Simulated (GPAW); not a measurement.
Crystal: TeAs2.

```
CELL_PARAMETERS angstrom
-3.55645 3.55645 2.94052
3.55645 -3.55645 2.94052
3.55645 3.55645 -2.94052
ATOMIC_POSITIONS crystal
Te 0.00000 0.00000 0.00000
Te 0.75000 0.25000 0.50000
As 0.87500 0.62500 0.25000
As 0.37500 0.62500 0.75000
As 0.37500 0.12500 0.75000
As 0.37500 0.62500 0.25000
```

The cell comes from a database or a generator and needn't be the stable form of this composition.

```yaml
Program: GPAW 26.7.0
Task: relaxation of cell and atoms
Functional: PBEsol
Dispersion: D4
Potentials_or_basis: PAW data sets generated in the run's folder for this functional
Cutoff: 600 eV
Basis: pw
k_mesh: 4 × 4 × 4
Occupations: fermi-dirac, width 0.05 eV
Spin: no spin polarisation
```

At the start: pressure -6.4 GPa; volume 24.80 Å³/atom.

Task: How do energy, volume and symmetry change on relaxing?

Result: Over 9 steps the energy falls by 55.4 meV/atom and the volume is 22.23 Å³/atom (-10.3 %); space group I4_1/amd (No. 141, to 0.05 Å).

Step by step:
| step | energy change (eV) | largest force (eV/Å) | pressure (GPa) | volume (Å³) |
| --- | --- | --- | --- | --- |
| 1 | 0.0000 | 0.0000 | -6.37 | 148.77 |
| 2 | -0.0411 | 0.0000 | -6.02 | 147.73 |
| 3 | -0.3096 | 0.0000 | -0.33 | 135.27 |
| 4 | -0.3109 | 0.0000 | -0.07 | 134.79 |
| 5 | -0.3139 | 0.0000 | 0.23 | 134.19 |
| 6 | -0.3222 | 0.0001 | 0.72 | 133.00 |
| 7 | -0.3289 | 0.0001 | 0.81 | 132.34 |
| 8 | -0.3316 | 0.0001 | 0.40 | 132.78 |
| 9 | -0.3322 | 0.0002 | 0.02 | 133.40 |

Final structure:
```xyz
6
Lattice="-3.4040 3.4040 2.8782 3.4040 -3.4040 2.8782 3.4040 3.4040 -2.8782" Properties=species:S:1:pos:R:3 pbc="T T T"
Te    0.0000    0.0000    0.0000
Te    0.0000    3.4040    1.4391
As    0.0000    1.7020    3.5977
As    3.4040    1.7020    0.7196
As    1.7020    3.4040   -0.7196
As    1.7020    0.0000    2.1586
```

Caveat: the real-space grid changes only in steps as the cell moves; pairwise dispersion overbinds metals, which lowers pressure and volume.

Run time: the PBEsol+D4 cell relaxation behind this (6 atoms in its input) took 5.8 min of wall time on one thread of Intel Xeon Platinum 8488C (Sapphire Rapids). The host was shared, so the time is rough.
